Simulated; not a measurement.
# VSF3: a trial structure relaxed, part 3 of 3

Where does this trial cell of VSF3 go when cell and atoms are let free?

DFT PBE, scalar-relativistic, plane waves, PAW. Earlier steps stand in the parts before.

## 5. Variant: occupations.method tetrahedron, f_tol 0.1, max_displacement 0.05, width left out

The input, input.yaml:

```yaml
crystal:
  lattice:
    - [4.0501471292, 0.0, 0.0]
    - [0.0, 4.0501471292, 0.0]
    - [0.0, 0.0, 4.0501471292]
  atoms:
    - { symbol: V, position: [0.5, 0.5, 0.5], spin: 1.9 }
    - { symbol: S, position: [0.0, 0.0, 0.0], spin: -1.79 }
    - { symbol: F, position: [0.0, 0.5, 0.5] }
    - { symbol: F, position: [0.5, 0.0, 0.5] }
    - { symbol: F, position: [0.5, 0.5, 0.0] }
basis:
  ecutwfc: 420
kpoints:
  mp_grid: { grid: [10, 10, 10] }
hamiltonian:
  xc: pbe
scf:
  occupations: { method: tetrahedron }
output:
  forces: true
  eigenvalues: true
  stress: true
magnetization:
  spin_polarized: true
relax:
  adjacent_minimum: "off"
  f_tol: 0.1
  max_steps: 80
  cell: { stress_tol: 0.05 }
  max_displacement: 0.05
```

The run is started by

```bash
> dft run input.yaml --threads 1 --pin off --max-ram 2048MiB --backend cpu --events-out ev --progress --plain --runs-dir out
```

The program printed:

```text
Warning: relax: with tetrahedron occupations the Hellmann–Feynman forces and the energy need not agree along the walk (scf.occupations.method in the input reference, under Limitations); prefer a smearing scheme for the relaxation and re-run the relaxed geometry with tetrahedron occupations for the final energies/DOS
Warning: output.forces, output.stress, relax.cell or npt_langevin: where a Kohn–Sham band that disperses or a degenerate level is filled in part under the method tetrahedron, the forces or the stress that this run publishes need not agree with its energy (scf.occupations.method in the input reference, under Limitations); prefer a smearing scheme for the forces or the stress
Warning: RAYON_NUM_THREADS=1 ignored (pool sized by the plan → 1); use --threads N
Engine: dft, aarch64-unknown-linux-gnu
Pseudopotentials: kind: paw
Pseudopotential: V, paw, valence charge 13, recommended cutoff 420 eV (normal), V.paw
Pseudopotential: S, paw, valence charge 6, recommended cutoff 420 eV (normal), S.paw
Pseudopotential: F, paw, valence charge 7, recommended cutoff 420 eV (normal), F.paw
Functional definition: PBE
  parameter kappa = 0.804
  parameter beta = 0.06672455060314922
  exchange = pbe_x(kappa = kappa, mu = beta*pi^2/3)
  correlation = pbe_c(beta = beta)
Crystal: 5 atoms, lattice volume = 66.437 Å³
Basis set: ecut = 420 eV, 1309 PW (Γ), exchange–correlation on 60×60×60 points (8 copies of the dense FFT grid, shifted against one another)
Bands: 27, of which v1, the nominal top of the filled ones, is band 20 counted from 1 (19 counted from 0)
Symmetry: 48 space group operations
Space group: Pm-3m (ITA 221), of the structure as read, at distance tolerance 4.1e-5 Å
Magnetic group: BNS 221.92 (UNI 1594), of the structure as read, at distance tolerance 4.1e-5 Å
k-points: 56 of 1000
Non-local potential: V, projectors of the file, l = 0: 3, l = 1: 2, l = 2: 3, l = 3: 1
Non-local potential: S, projectors of the file, l = 0: 2, l = 1: 2, l = 2: 2
Non-local potential: F, projectors of the file, l = 0: 2, l = 1: 2, l = 2: 1
PAW form: soft (Blöchl's): semilocal exchange-correlation on the pseudo side does not see the compensation charge
PAW one-centre angular grid: V, 590 points (default); XC on 64 Gauss nodes
PAW one-centre angular grid: S, 110 points (default); XC on 64 Gauss nodes
PAW one-centre angular grid: F, 110 points (default); XC on 64 Gauss nodes
Initial density: superposition of atomic densities (chi_scale 0.1, normalization cell, long waves kept (reshape's long-wave potential 0.01 eV rms))
Starting moments: Σ|m| = 3.69 μB on 2 of 5 sites
Initial wavefunctions: pseudopotential atomic-orbital guess
Functional: x = pbe(κ = 0.804, μ = 0.2195149727645171), c = pbe(β = 0.06672455060314922)
SCF iter   1: F=—  HF=-6248.804990 eV  |F-HF|=—  |Δ(HF+E_count)|=         —  Δρ=2.36e-1 (↑2.08e-1 ↓2.36e-1)  dr2=1.71e2  dr2_m=5.15e-1  M=1.493 μB ∫|m|=3.101 μB  β_m=0.30  ethr=3.10e-3  ⟨swp⟩=5.6  Hψ=12157  notcnv=0
preconditioner: auto → Kerker (q_TF=auto, 2.507 Å⁻¹)  [metal: no gap  n_scr=18 (ndim 8)  ℏωp=25.8 eV  f_vac=0.000]
spin=Collinear: Kerker preconditioning applied to the charge; magnetization (m = ρ↑ − ρ↓) channel mixes plain (no charge-response kernel on spin).
SCF iter   2: F=—  HF=-6247.556411 eV  |F-HF|=—  |Δ(HF+E_count)|=    1.25e0  Δρ=1.97e-1 (↑1.97e-1 ↓6.62e-2)  dr2=6.30e1  dr2_m=3.17e0  M=0.000 μB ∫|m|=0.217 μB  β_m=0.30  ethr=3.10e-3  ⟨swp⟩=4.0  Hψ=7766  notcnv=0  defer=216
preconditioner: auto → Resta (q_TF=auto, 2.507 Å⁻¹)  ε∞=4.3  [insulator: Δε(μ)=2.584 eV  Ē_g=14.225 eV  n_scr=18 (ndim 8)  ℏωp=25.8 eV  f_vac=0.000  ε∞_Penn≈4.3]
spin=Collinear: Resta preconditioning applied to the charge; magnetization (m = ρ↑ − ρ↓) channel mixes plain (no charge-response kernel on spin).
SCF iter   3: F=—  HF=-6240.000820 eV  |F-HF|=—  |Δ(HF+E_count)|=    7.56e0  Δρ=1.42e-1 (↑1.42e-1 ↓5.12e-2)  dr2=4.01e1  dr2_m=1.43e0  M=0.000 μB ∫|m|=0.278 μB  β_m=0.30  ethr=3.10e-3  ⟨swp⟩=3.1  Hψ=7167  notcnv=0  defer=224
SCF iter   4: F=—  HF=-6261.861770 eV  |F-HF|=—  |Δ(HF+E_count)|=    2.19e1  Δρ=2.44e-1 (↑2.44e-1 ↓2.31e-1)  dr2=2.30e2  dr2_m=2.36e-1  M=1.399 μB ∫|m|=1.416 μB  β_m=0.30  ethr=3.10e-3  ⟨swp⟩=4.0  Hψ=8598  notcnv=0  defer=219
SCF iter   5: F=—  HF=-6239.139088 eV  |F-HF|=—  |Δ(HF+E_count)|=    2.27e1  Δρ=1.45e-1 (↑1.45e-1 ↓6.52e-2)  dr2=5.36e1  dr2_m=1.20e0  M=1.493 μB ∫|m|=2.700 μB  β_m=1.00  ethr=3.10e-3  ⟨swp⟩=3.0  Hψ=7535  notcnv=0  defer=198
SCF iter   6: F=—  HF=-6238.927824 eV  |F-HF|=—  |Δ(HF+E_count)|=   2.11e-1  Δρ=1.20e-1 (↑1.20e-1 ↓2.62e-2)  dr2=2.41e1  dr2_m=1.47e0  M=1.922 μB ∫|m|=4.061 μB  β_m=1.00  ethr=3.10e-3  ⟨swp⟩=2.2  Hψ=4365  notcnv=0  defer=188
SCF iter   7: F=—  HF=-6238.288694 eV  |F-HF|=—  |Δ(HF+E_count)|=   6.39e-1  Δρ=3.28e-2 (↑2.94e-2 ↓3.28e-2)  dr2=7.81e-1  dr2_m=4.53e-1  M=0.007 μB ∫|m|=4.614 μB  β_m=0.30  ethr=3.10e-3  ⟨swp⟩=2.1  Hψ=4437  notcnv=0  defer=183
SCF iter   8: F=—  HF=-6238.539812 eV  |F-HF|=—  |Δ(HF+E_count)|=   2.51e-1  Δρ=2.40e-2 (↑1.88e-2 ↓2.40e-2)  dr2=8.22e-2  dr2_m=2.61e-1  M=-0.000 μB ∫|m|=4.354 μB  β_m=0.30  ethr=1.95e-3  ⟨swp⟩=2.0  Hψ=3888  notcnv=0  defer=181
SCF iter   9: F=—  HF=-6238.631509 eV  |F-HF|=—  |Δ(HF+E_count)|=   9.17e-2  Δρ=1.81e-2 (↑1.81e-2 ↓1.62e-2)  dr2=3.93e-2  dr2_m=1.75e-1  M=-0.000 μB ∫|m|=4.182 μB  β_m=0.30  ethr=2.05e-4  ⟨swp⟩=2.0  Hψ=5836  notcnv=0  defer=210
SCF iter  10: F=—  HF=-6238.693793 eV  |F-HF|=—  |Δ(HF+E_count)|=   6.23e-2  Δρ=1.34e-2 (↑1.34e-2 ↓1.14e-2)  dr2=2.33e-1  dr2_m=6.37e-2  M=-0.000 μB ∫|m|=4.561 μB  β_m=0.30  ethr=9.83e-5  ⟨swp⟩=2.1  Hψ=4008  notcnv=0  defer=223
SCF iter  11: F=—  HF=-6238.722861 eV  |F-HF|=—  |Δ(HF+E_count)|=   2.91e-2  Δρ=8.99e-3 (↑8.99e-3 ↓8.56e-3)  dr2=1.16e-1  dr2_m=3.19e-2  M=-0.000 μB ∫|m|=4.516 μB  β_m=0.30  ethr=9.83e-5  ⟨swp⟩=2.0  Hψ=3575  notcnv=0  defer=223
SCF iter  12: F=—  HF=-6238.735041 eV  |F-HF|=—  |Δ(HF+E_count)|=   1.22e-2  Δρ=6.21e-3 (↑5.64e-3 ↓6.21e-3)  dr2=2.94e-2  dr2_m=1.82e-2  M=-0.000 μB ∫|m|=4.446 μB  β_m=0.30  ethr=9.83e-5  ⟨swp⟩=2.0  Hψ=4072  notcnv=0  defer=223
Mixer restart at iter 12: flushing history
spin-set hold released at iteration 12 (site moments contracting): the magnetisation degrees of freedom join the quasi-Newton model from the next iteration; the mixer history was flushed
SCF iter  13: F=—  HF=-6238.741941 eV  |F-HF|=—  |Δ(HF+E_count)|=   6.90e-3  Δρ=8.39e-3 (↑8.39e-3 ↓4.34e-3)  dr2=2.29e-2  dr2_m=2.31e-2  M=-0.000 μB ∫|m|=4.289 μB  β_m=0.31  ethr=7.36e-5  ⟨swp⟩=2.0  Hψ=3379  notcnv=0  defer=223
SCF iter  14: F=—  HF=-6238.744748 eV  |F-HF|=—  |Δ(HF+E_count)|=   2.81e-3  Δρ=4.66e-3 (↑4.66e-3 ↓3.51e-3)  dr2=4.12e-2  dr2_m=5.46e-3  M=-0.000 μB ∫|m|=4.477 μB  β_m=0.13  ethr=5.72e-5  ⟨swp⟩=2.0  Hψ=3657  notcnv=0  defer=223
SCF iter  15: F=—  HF=-6238.745560 eV  |F-HF|=—  |Δ(HF+E_count)|=   8.12e-4  Δρ=2.03e-3 (↑2.03e-3 ↓2.02e-3)  dr2=4.13e-4  dr2_m=2.45e-3  M=-0.000 μB ∫|m|=4.388 μB  β_m=0.37  ethr=5.72e-5  ⟨swp⟩=2.0  Hψ=3473  notcnv=0  defer=223
SCF iter  16: F=—  HF=-6238.746934 eV  |F-HF|=—  |Δ(HF+E_count)|=   1.37e-3  Δρ=2.99e-4 (↑2.99e-4 ↓2.06e-4)  dr2=1.12e-4  dr2_m=1.57e-5  M=-0.000 μB ∫|m|=4.386 μB  β_m=0.69  ethr=1.03e-6  ⟨swp⟩=2.0  Hψ=5662  notcnv=0  defer=223
SCF iter  17: F=—  HF=-6238.746951 eV  |F-HF|=—  |Δ(HF+E_count)|=   1.66e-5  Δρ=1.09e-4 (↑1.09e-4 ↓9.24e-5)  dr2=2.08e-5  dr2_m=9.89e-7  M=-0.000 μB ∫|m|=4.389 μB  β_m=0.62  ethr=2.81e-7  ⟨swp⟩=2.6  Hψ=4829  notcnv=0  defer=223
SCF iter  18: F=—  HF=-6238.745703 eV  |F-HF|=—  |Δ(HF+E_count)|=   1.25e-3  Δρ=7.97e-5 (↑7.97e-5 ↓2.14e-5)  dr2=8.02e-6  dr2_m=1.01e-6  M=-0.000 μB ∫|m|=4.393 μB  β_m=0.72  ethr=5.21e-8  ⟨swp⟩=3.0  Hψ=5850  notcnv=0  defer=223
SCF iter  19: F=—  HF=-6238.745701 eV  |F-HF|=—  |Δ(HF+E_count)|=   2.11e-6  Δρ=5.74e-5 (↑5.74e-5 ↓8.46e-6)  dr2=4.14e-6  dr2_m=4.77e-7  M=-0.000 μB ∫|m|=4.393 μB  β_m=0.86  ethr=2.01e-8  ⟨swp⟩=1.4  Hψ=2874  notcnv=0  defer=223
SCF iter  20: F=—  HF=-6238.745704 eV  |F-HF|=—  |Δ(HF+E_count)|=   3.20e-6  Δρ=2.29e-6 (↑2.29e-6 ↓1.81e-6)  dr2=5.72e-9  dr2_m=8.82e-10  M=-0.000 μB ∫|m|=4.392 μB  β_m=0.86  ethr=1.03e-8  ⟨swp⟩=2.0  Hψ=3274  notcnv=0  defer=223
SCF iter  21: F=—  HF=-6238.745703 eV  |F-HF|=—  |Δ(HF+E_count)|=   1.68e-6  Δρ=9.82e-7 (↑9.82e-7 ↓5.01e-7)  dr2=1.06e-9  dr2_m=1.26e-10  M=-0.000 μB ∫|m|=4.392 μB  β_m=0.93  ethr=1.43e-11  ⟨swp⟩=2.3  Hψ=5433  notcnv=0  defer=223
SCF iter  22: F=—  HF=-6238.745703 eV  |F-HF|=—  |Δ(HF+E_count)|=   3.16e-8  Δρ=5.36e-7 (↑5.36e-7 ↓1.84e-7)  dr2=4.03e-10  dr2_m=3.49e-11  M=0.000 μB ∫|m|=4.392 μB  β_m=0.87  ethr=2.65e-12  ⟨swp⟩=2.6  Hψ=5767  notcnv=0  defer=223
SCF iter  23: F=—  HF=-6238.745703 eV  |F-HF|=—  |Δ(HF+E_count)|=   1.37e-8  Δρ=2.32e-7 (↑2.32e-7 ↓6.74e-8)  dr2=5.92e-11  dr2_m=7.81e-12  M=-0.000 μB ∫|m|=4.392 μB  β_m=0.93  ethr=1.01e-12  ⟨swp⟩=2.0  Hψ=3370  notcnv=0  defer=223
SCF iter  24: F=-6238.745703 eV  HF=-6238.745703 eV  |F-HF|=2.73e-12  |Δ(HF+E_count)|=   3.38e-9  Δρ=7.87e-8 (↑7.87e-8 ↓3.63e-8)  dr2=5.77e-12  dr2_m=7.34e-13  M=-0.000 μB ∫|m|=4.392 μB  ethr=1.00e-12  ⟨swp⟩=2.9  Hψ=6342  notcnv=0
SCF 1 converged in 24 iterations: F = -6238.745703 eV  dr2 = 5.77e-12
relax step   1: F+E_penalty+E_count = -6238.74570270 eV  Δ(F+E_penalty+E_count) = +0.000e0 eV  max|allowed force component| = 8.082e-28 eV/Å  Δτ_max = 0.0000 Å  P = +0.175 GPa  Ω = 66.437 Å³  (24 SCF iters, accepted)
[... 16 lines left out ...]
relax step   2: F+E_penalty+E_count = -6238.74547960 eV  Δ(F+E_penalty+E_count) = +2.231e-4 eV  max|allowed force component| = 2.173e-29 eV/Å  Δτ_max = 0.0000 Å  P = +0.056 GPa  Ω = 66.517 Å³  energy of the carried Pulay correction = -2.799e-4 eV  (8 SCF iters, accepted)
[... 13 lines left out ...]
relax step   3: F+E_penalty+E_count = -6238.74535334 eV  Δ(F+E_penalty+E_count) = +1.263e-4 eV  max|allowed force component| = 4.986e-29 eV/Å  Δτ_max = 0.0000 Å  P = +0.000 GPa  Ω = 66.555 Å³  energy of the carried Pulay correction = -4.124e-4 eV  (8 SCF iters, accepted)
[... 10 lines left out ...]
relax step   4: F+E_penalty+E_count = -6238.74572870 eV  Δ(F+E_penalty+E_count) = -3.754e-4 eV  max|allowed force component| = 5.101e-29 eV/Å  Δτ_max = 0.0000 Å  P = +0.013 GPa  Ω = 66.555 Å³  stress off target by 1.30e-2 GPa  SCF on the basis re-selected at this cell (its energy is not comparable with the rows above)  (6 SCF iters)
basis re-selected at this cell: Δ(F+E_penalty+E_count) = -3.754e-4 eV, ΔP = +0.013 GPa vs the last step (what re-selecting the basis moved, of the pressure what is left beyond the Pulay correction that the steps carried, after the strain that the cell walked since its last selection, with what the two solves' SCF thresholds leave and, on support functions, any second-order correction that the steps lacked; it is no measure of the basis error at this ecutwfc). This SCF's stress stands 1.30e-2 GPa from its target on what of the cell is left free (relax.cell.stress_tol is 5.00e-2 GPa) and its largest allowed force component is 5.10e-29 eV/Å (relax.f_tol is 1.00e-1 eV/Å): within both
SCF converged after 6 iterations
Stability not checked: this state was not tested for a lower state beside it, because cold or Methfessel-Paxton smearing, or corrected tetrahedra, fill the levels in a way that the test cannot read (fill_not_monotonic; see scf.lower_state_search)
Magnetization: -0.0000 μB (20.0000 up, 20.0000 down)
Absolute magnetization: 4.3918 μB (∫|ρ↑−ρ↓|, with the PAW one-centre terms)
Spin contamination: 2.1089 ħ² per cell (⟨S²⟩ above its minimum at these occupations)
Per-site moments (μB) at R_I (Å): [(1.7264762130054734, 0.8358366680630296), (-1.6362135689726507, 1.1820515519034753), (-0.07677582678156217, 0.8358366680630296), (-0.07677582678156225, 0.8358366680630296), (-0.07677582678156235, 0.8358366680630296)]
Free energy (F): -6238.745729 eV
Harris-Foulkes:  -6238.745729 eV  (|F-HF|=9.09e-13)
Internal energy: -6238.745477 eV  (E = F + TS)
E sigma→0 (E₀):  -6238.745729 eV
Entropy (-TS):   -0.000252 eV (-0.050 meV/atom)
Fermi energy:    6.428534 eV
--- Per-component energies (eV) ---
  E_band       = -374.718875
  E_kinetic    = 1052.269821
  E_local      = -3451.532231  (includes V_loc(G=0)·N_el)
  E_nonlocal   = 205.695530
  E_hartree    = 1385.500728
  E_xc         = -461.856731
  E_vxc        = -552.699991  (∫ρ·V_xc dr)
  E_paw        = -2314.086515  (= ΣΔE_a)
  E_vpaw       = -399.459908  (= ΣTr[D̂ρ^β])
  E_aug_tail   = 0.006451  (compensation charges beyond the density's cutoff)
  E_ewald      = -2654.742529
  E_smearing   = -0.000252  (= −TS)
  E_closure    = -0.000000  (closes the sum)
  Σ components = -6238.745729   (vs F -6238.745729, Δ=0.00e0)
--- Forces (eV/Å), atoms counted from 1 ---
  atom   1  V      0.00000000     0.00000000    -0.00000000
  atom   2  S      0.00000000     0.00000000     0.00000000
  atom   3  F      0.00000000     0.00000000    -0.00000000
  atom   4  F      0.00000000     0.00000000    -0.00000000
  atom   5  F     -0.00000000     0.00000000     0.00000000
  max |Σ_I F_I| component: 8.15e-29 eV/Å
--- Stress (GPa, compression-positive) ---
        0.012971       0.000000       0.000000
        0.000000       0.012971       0.000000
        0.000000       0.000000       0.012971
  P = ⅓ Tr σ = 0.0130 GPa (0.130 kbar)
--- Band table (eV; the first three rows and the last of 112) ---
  k-point 0 ↑: bands = ["-59.4382", "-33.2530", "-33.2530", "-33.2530", "-17.6348", "-17.1650", "-17.1650", "-4.0833", "0.0892", "0.0892", "0.0892", "1.8276", "1.8276", "1.8276", "1.9696", "1.9696", "1.9696", "5.5104", "5.5104", "5.5104", "7.2196", "7.2196", "7.2801", "7.2801", "7.2801", "12.3366", "15.0939"]
[... 3 lines left out ...]
--- Relaxed structure (3 steps of the walk, 3 accepted, 1 SCFs on fresh bases) ---
  F+E_penalty+E_count = -6238.74572870 eV   max|allowed force component| = 5.101e-29 eV/Å   (the final SCF, on the basis selected at the relaxed cell)
  cell:  # Å, volume = 66.5553 Å³
    - [4.052541420911659, 2.8888949165808538e-34, 1.6049416203226965e-35]
    - [2.8888949165808538e-34, 4.052541420911659, 1.8055593228630336e-35]
    - [-1.6049416203226965e-35, 1.8055593228630336e-35, 4.052541420911659]
  atoms:
    - { symbol: V, position: [0.49999999999999994, 0.49999999999999994, 0.49999999999999994] }
    - { symbol: S, position: [-5.944012291724204e-36, -8.916018433484198e-36, -5.944012289548813e-37] }
    - { symbol: F, position: [2.972006144124382e-35, 0.49999999999999994, 0.49999999999999994] }
    - { symbol: F, position: [0.49999999999999994, 2.623762910088543e-46, 0.49999999999999994] }
    - { symbol: F, position: [0.49999999999999994, 0.49999999999999994, -1.585069943360703e-36] }
```

It took 46 s on 1 thread of Arm Neoverse V2, shared host; peak memory 0.45 GiB.

```tsv
run	ending	energy change	pressure (GPa)	gap (eV)	abs. moment (μB)	force (eV/Å)	cycles	time
step 4	converged	0	0.0	0.00	4.39	0.00	-	53 s
variant	converged	0.0 meV/atom (σ→0)	0.0	0.00	4.39	0.00	46	46 s
```

Changing the smearing, convergence setting and walk settings hardly moves the energy: 0.0 meV/atom.

## 6. What came out

What follows sums up all 3 parts. Changes of volume or cell count from the first structure of part 1.

```
                                                              quantity                                                                      value
                                symmetry at the end (tolerance 0.05 Å)                                                space group Pm-3m (No. 221)
                                                     conventional cell  a = 4.053 Å, b = 4.053 Å, c = 4.053 Å, α = 90.00°, β = 90.00°, γ = 90.00°
                                                                volume                                                              13.32 Å³/atom
energy over the elements (uncorrected; H, N, O, F and Cl as molecules)                                                              -1.50 eV/atom
                                                       gap on the mesh                                                               none (metal)
                                                          total moment                                                               0.00 μB/cell
```

**Reading.** The space group Pm-3m (No. 221) is kept, and the volume per atom grows by 12.8 % from the first guess. It lies below the elements, which doesn't yet make it stable: competing phases were not computed in this session. No finished test with a distortion of lower symmetry is shown, so the end may be a saddle point. Other magnetic orders were not searched.
